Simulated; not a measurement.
# C2H6FSi radical: single points with varied inputs

Aim: run C2H6FSi radical under a spread of inputs, and see what each costs and gives.

Program: an electronic-structure code, Gaussian basis. Level of theory: the settings change from run to run. These are calculated values, not measurements.

## (1) The molecule

The structure was relaxed beforehand with PBE0-D4 in a triple-zeta def2 set.

SMILES `[CH2]C[SiH2]F`, 10 atoms, charge 0, spin multiplicity 2.

Atoms are counted from 1 here; the program's logs count them from 0.

Bond lengths: C1–C2 1.474 Å, C1–H5 1.082 Å, C1–H6 1.082 Å, C2–Si3 1.878 Å, C2–H7 1.094 Å, C2–H8 1.094 Å, Si3–F4 1.606 Å, Si3–H9 1.483 Å, Si3–H10 1.483 Å. Angles: C2–C1–H5 120.9°, C2–C1–H6 120.9°, H5–C1–H6 117.9°, C1–C2–Si3 106.0°, C1–C2–H7 112.6°, C1–C2–H8 112.6°, Si3–C2–H7 108.5°, Si3–C2–H8 108.5°, H7–C2–H8 108.4°, C2–Si3–F4 111.1°, C2–Si3–H9 110.0°, C2–Si3–H10 110.0°, F4–Si3–H9 107.6°, F4–Si3–H10 107.6°, H9–Si3–H10 110.6°.

Geometry (Å):

```xyz
10
C2H6FSi
C    -0.52424    1.37968    0.16486
C    -0.74727   -0.07165    0.28815
Si    0.84086   -0.89040   -0.29129
F     0.73067   -2.49001   -0.20518
H    -0.71939    1.89474   -0.76639
H    -0.06309    1.94112    0.96656
H    -0.94172   -0.38112    1.31950
H    -1.57021   -0.42554   -0.34017
H     1.10679   -0.53551   -1.70622
H     1.97080   -0.47252    0.57318
```

## (2) CAM-B3LYP/def2-TZVP

Options: D4 dispersion, high accuracy.

in.yaml reads:

```yaml
crystal:
  periodic: [false, false, false]
  atoms:
    - {symbol: C, position_ang: [-0.524237, 1.379683, 0.164858]}
    - {symbol: C, position_ang: [-0.747273, -0.071651, 0.288148]}
    - {symbol: Si, position_ang: [0.840863, -0.890396, -0.291289]}
    - {symbol: F, position_ang: [0.730669, -2.490012, -0.205179]}
    - {symbol: H, position_ang: [-0.719389, 1.894742, -0.766386]}
    - {symbol: H, position_ang: [-0.063089, 1.941116, 0.966563]}
    - {symbol: H, position_ang: [-0.941720, -0.381122, 1.319501]}
    - {symbol: H, position_ang: [-1.570213, -0.425538, -0.340173]}
    - {symbol: H, position_ang: [1.106795, -0.535505, -1.706222]}
    - {symbol: H, position_ang: [1.970796, -0.472516, 0.573179]}
basis:
  gaussian: {orbitals: def2-TZVP}
magnetization: {spin_polarized: true, initial_magnetization: 1}
hamiltonian: {xc: {name: CAM-B3LYP}, dispersion: d4}
accuracy: high
output: {forces: true}
```

On the command line:

```console
dft run in.yaml --threads 4 --pin off --events-out ev --progress --plain --max-ram 10444MiB
```

The program printed (excerpt; [...] marks lines left out):

```text
Functional definition: CAM-B3LYP
  name "CAM-B3LYP"
  cite "Yanai, Tew & Handy, Chem. Phys. Lett. 393, 51 (2004) doi:10.1016/j.cplett.2004.06.011"
  cite "Iikura, Tsuneda, Yanai & Hirao, J. Chem. Phys. 115, 3540 (2001) doi:10.1063/1.1383587"
  cite "Becke, Phys. Rev. A 38, 3098 (1988) doi:10.1103/PhysRevA.38.3098"
  cite "Lee, Yang & Parr, Phys. Rev. B 37, 785 (1988) doi:10.1103/PhysRevB.37.785"
  cite "Vosko, Wilk & Nusair, Can. J. Phys. 58, 1200 (1980) doi:10.1139/p80-159"
[...]
  # Exact exchange under (alpha + beta erf(omega r))/r, Becke's under what is left of 1/r.
[...]
3059 factors; integrals over basis functions are off by at most 5.4e-9 eV
495 factors; integrals over basis functions are off by at most 2.3e-9 eV
[...]
mean field -12767.15928586 eV, -469.1844498640 hartree, gradient 5.8e-8 eV, S^2 0.754901; 0 other end points of the search recorded, 0 dependent functions left out
[...]
reference -12767.15930720 eV, -469.1844506482 hartree; 21, 20 occupied and 145, 146 virtual orbitals, 3059 factors
Total energy: -12767.30299947 eV, -469.1897312418 hartree
Atom 0 at    -0.524237     1.379683     0.164858 Å, force    -0.018710     0.112438     0.003786 eV/Å
Atom 1 at    -0.747273    -0.071651     0.288148 Å, force     0.057304    -0.126664    -0.017990 eV/Å
Atom 2 at     0.840863    -0.890396    -0.291289 Å, force     0.075412     0.043877    -0.029165 eV/Å
Atom 3 at     0.730669    -2.490012    -0.205179 Å, force    -0.007923     0.055353     0.000997 eV/Å
Atom 4 at    -0.719389     1.894742    -0.766386 Å, force     0.006218    -0.027432     0.062434 eV/Å
Atom 5 at    -0.063089     1.941116     0.966563 Å, force    -0.036188    -0.030663    -0.049682 eV/Å
Atom 6 at    -0.941720    -0.381122     1.319501 Å, force     0.004089     0.031766    -0.065667 eV/Å
Atom 7 at    -1.570213    -0.425538    -0.340173 Å, force     0.045822     0.034701     0.044917 eV/Å
Atom 8 at     1.106795    -0.535505    -1.706222 Å, force    -0.023514    -0.043841     0.129570 eV/Å
Atom 9 at     1.970796    -0.472516     0.573179 Å, force    -0.102510    -0.049535    -0.079199 eV/Å
Dipole moment:    -0.113521     0.277966     0.035253 e Å
```

Wall time 20 s (4 threads of Arm Neoverse N1, shared host); peak memory 1.1 GiB.

Largest force 0.140 eV/Å, dipole 1.45 D, ⟨S²⟩ 0.755.

## (3) r2SCAN50/x2c-TZVPPall

This run has restricted open-shell orbitals, density fitting with def2-universal-jkfit, a grid of angular degree 23, D4 dispersion.

Edit in.yaml of step 2 so:

```diff
@@ -14,6 +14,5 @@
 basis:
-  gaussian: {orbitals: def2-TZVP}
-magnetization: {spin_polarized: true, initial_magnetization: 1}
-hamiltonian: {xc: {name: CAM-B3LYP}, dispersion: d4}
-accuracy: high
+  gaussian: {orbitals: x2c-TZVPPall, fitting: {mean_field: def2-universal-jkfit}, final_grid: {core_spheres: 8, valence_spheres: 7, degree: 23}}
+magnetization: {spin_polarized: false, initial_magnetization: 1}
+hamiltonian: {xc: {name: r2SCAN50}, dispersion: d4}
 output: {forces: true}
```

Same command.

The program printed (excerpt; [...] marks lines left out):

```text
Functional definition: r2SCAN50
  name "r2SCAN50"
  cite "Bursch, Neugebauer, Ehlert & Grimme, J. Chem. Phys. 156, 134105 (2022) doi:10.1063/5.0086040"
  cite "Furness, Kaplan, Ning, Perdew & Sun, J. Phys. Chem. Lett. 11, 8208 (2020) doi:10.1021/acs.jpclett.0c02405"
  cite "Furness, Kaplan, Ning, Perdew & Sun, J. Phys. Chem. Lett. 11, 9248 (2020) doi:10.1021/acs.jpclett.0c03077"
  parent r2scan
[...]
463 factors; integrals over basis functions are off by at most 1.7e0 eV
[...]
mean field -12784.19305240 eV, -469.8104292385 hartree, gradient 3.2e-5 eV, S^2 0.750000; 0 other end points of the search recorded, 0 dependent functions left out
[...]
reference -12784.19305941 eV, -469.8104294962 hartree; 21, 20 occupied and 198, 199 virtual orbitals, 463 factors
Total energy: -12784.24664936 eV, -469.8123988905 hartree
Relativity: scalar
Atom 0 at    -0.524237     1.379683     0.164858 Å, force     0.019577     0.283030    -0.015274 eV/Å
Atom 1 at    -0.747273    -0.071651     0.288148 Å, force     0.072082    -0.302493    -0.018864 eV/Å
Atom 2 at     0.840863    -0.890396    -0.291289 Å, force    -0.095051    -0.422721     0.048429 eV/Å
Atom 3 at     0.730669    -2.490012    -0.205179 Å, force     0.038130     0.734584    -0.035301 eV/Å
Atom 4 at    -0.719389     1.894742    -0.766386 Å, force     0.071788    -0.186260     0.324913 eV/Å
Atom 5 at    -0.063089     1.941116     0.966563 Å, force    -0.158013    -0.202729    -0.282004 eV/Å
Atom 6 at    -0.941720    -0.381122     1.319501 Å, force     0.041377     0.119999    -0.325356 eV/Å
Atom 7 at    -1.570213    -0.425538    -0.340173 Å, force     0.244079     0.134332     0.210377 eV/Å
Atom 8 at     1.106795    -0.535505    -1.706222 Å, force    -0.038127    -0.073175     0.254744 eV/Å
Atom 9 at     1.970796    -0.472516     0.573179 Å, force    -0.195841    -0.084567    -0.161665 eV/Å
Dipole moment:    -0.117083     0.304033     0.035893 e Å
```

Wall time 5.5 s (4 threads of Arm Neoverse N1, shared host).

Largest force 0.736 eV/Å, dipole 1.57 D.

## (4) BHLYP/def2-TZVP

Set apart from the defaults: coordinates scaled by 1.05.

in.yaml reads:

```yaml
crystal:
  periodic: [false, false, false]
  atoms:
    - {symbol: C, position_ang: [-0.550449, 1.448667, 0.173101]}
    - {symbol: C, position_ang: [-0.784636, -0.075234, 0.302555]}
    - {symbol: Si, position_ang: [0.882906, -0.934916, -0.305853]}
    - {symbol: F, position_ang: [0.767203, -2.614512, -0.215438]}
    - {symbol: H, position_ang: [-0.755359, 1.989479, -0.804705]}
    - {symbol: H, position_ang: [-0.066243, 2.038171, 1.014891]}
    - {symbol: H, position_ang: [-0.988806, -0.400178, 1.385476]}
    - {symbol: H, position_ang: [-1.648724, -0.446815, -0.357181]}
    - {symbol: H, position_ang: [1.162135, -0.562280, -1.791533]}
    - {symbol: H, position_ang: [2.069336, -0.496142, 0.601838]}
basis:
  gaussian: {orbitals: def2-TZVP}
magnetization: {spin_polarized: true, initial_magnetization: 1}
hamiltonian: {xc: {name: BHLYP}}
```

The command is unchanged.

The program printed:

```text
Functional definition: BHLYP
  name "BHLYP"
  cite "Becke, J. Chem. Phys. 98, 1372 (1993) doi:10.1063/1.464304"
  cite "Becke, Phys. Rev. A 38, 3098 (1988) doi:10.1103/PhysRevA.38.3098"
  cite "Lee, Yang & Parr, Phys. Rev. B 37, 785 (1988) doi:10.1103/PhysRevB.37.785"
  parameter a = 0.5
  exchange = (1 - a)*b88_x + a*exact_x
  correlation = lyp_c
1159 factors; their error is unknown
mean field evaluation 1: about -12761.4366 eV, gradient 3.2e1 eV
mean field evaluation 2: about -12761.5978 eV, gradient 3.4e1 eV
mean field evaluation 4: about -12765.8072 eV, gradient 1.8e0 eV
mean field evaluation 8: about -12765.8253 eV, gradient 1.3e-1 eV
mean field evaluation 16: about -12765.9209 eV, gradient 6.4e-4 eV
mean field -12765.92091782 eV, -469.1389406780 hartree, gradient 4.9e-5 eV, S^2 0.757435; 0 other end points of the search recorded, 0 dependent functions left out
reference -12765.92109571 eV, -469.1389472151 hartree; 21, 20 occupied and 145, 146 virtual orbitals, 1159 factors
Total energy: -12765.92109571 eV, -469.1389472151 hartree
```

Wall time 4 s (4 threads of Arm Neoverse N1, shared host).

⟨S²⟩ 0.757.

## (5) PBE0/def2-TZVPD

Options: atoms shaken by 0.03 Å, density fitting with cc-pVTZ-jkfit, D3(BJ) dispersion.

in.yaml reads:

```yaml
crystal:
  periodic: [false, false, false]
  atoms:
    - {symbol: C, position_ang: [-0.538302, 1.326027, 0.104400]}
    - {symbol: C, position_ang: [-0.801757, -0.090813, 0.312717]}
    - {symbol: Si, position_ang: [0.829883, -0.855311, -0.279810]}
    - {symbol: F, position_ang: [0.697794, -2.506754, -0.177898]}
    - {symbol: H, position_ang: [-0.714324, 1.862849, -0.800677]}
    - {symbol: H, position_ang: [-0.046953, 1.956288, 0.968035]}
    - {symbol: H, position_ang: [-0.971173, -0.422485, 1.308814]}
    - {symbol: H, position_ang: [-1.572131, -0.383736, -0.270317]}
    - {symbol: H, position_ang: [1.107462, -0.515790, -1.662879]}
    - {symbol: H, position_ang: [1.986048, -0.451526, 0.580923]}
basis:
  gaussian: {orbitals: def2-TZVPD, fitting: {mean_field: cc-pVTZ-jkfit}}
magnetization: {spin_polarized: true, initial_magnetization: 1}
hamiltonian: {xc: {name: PBE0}, dispersion: d3bj}
output: {forces: true}
```

The command is unchanged.

The program printed (excerpt; [...] marks lines left out):

```text
Functional definition: PBE0
  name "PBE0"
  cite "Adamo & Barone, J. Chem. Phys. 110, 6158 (1999) doi:10.1063/1.478522"
  cite "Perdew, Burke & Ernzerhof, Phys. Rev. Lett. 77, 3865 (1996) doi:10.1103/PhysRevLett.77.3865"
  parent pbe
[...]
538 factors; integrals over basis functions are off by at most 8.4e-1 eV
[...]
mean field -12759.80390362 eV, -468.9141445522 hartree, gradient 4.1e-5 eV, S^2 0.756057; 0 other end points of the search recorded, 0 dependent functions left out
[...]
reference -12759.80394448 eV, -468.9141460539 hartree; 21, 20 occupied and 190, 191 virtual orbitals, 538 factors
Total energy: -12759.96359303 eV, -468.9200130299 hartree
Atom 0 at    -0.538302     1.326027     0.104400 Å, force     1.436561     1.895838     2.998119 eV/Å
Atom 1 at    -0.801757    -0.090813     0.312717 Å, force     2.830214     0.896026     0.410306 eV/Å
Atom 2 at     0.829883    -0.855311    -0.279810 Å, force    -0.344979    -1.509573     0.802173 eV/Å
Atom 3 at     0.697794    -2.506754    -0.177898 Å, force     0.234959     1.301750    -0.130352 eV/Å
Atom 4 at    -0.714324     1.862849    -0.800677 Å, force    -0.201394     0.015230    -0.562171 eV/Å
Atom 5 at    -0.046953     1.956288     0.968035 Å, force    -1.009319    -1.315113    -1.863309 eV/Å
Atom 6 at    -0.971173    -0.422485     1.308814 Å, force    -0.125446     0.017876     1.070938 eV/Å
Atom 7 at    -1.572131    -0.383736    -0.270317 Å, force    -2.560974    -1.374974    -2.077613 eV/Å
Atom 8 at     1.107462    -0.515790    -1.662879 Å, force     0.042060     0.116222    -0.565487 eV/Å
Atom 9 at     1.986048    -0.451526     0.580923 Å, force    -0.301683    -0.043283    -0.082605 eV/Å
Dipole moment:    -0.133433     0.354474     0.020064 e Å
```

Run time: 5.5 s. Hardware: 4 threads of Arm Neoverse N1, shared host.

Largest force 3.827 eV/Å, dipole 1.82 D, ⟨S²⟩ 0.756.

(Part 1 of 2 ends here.)
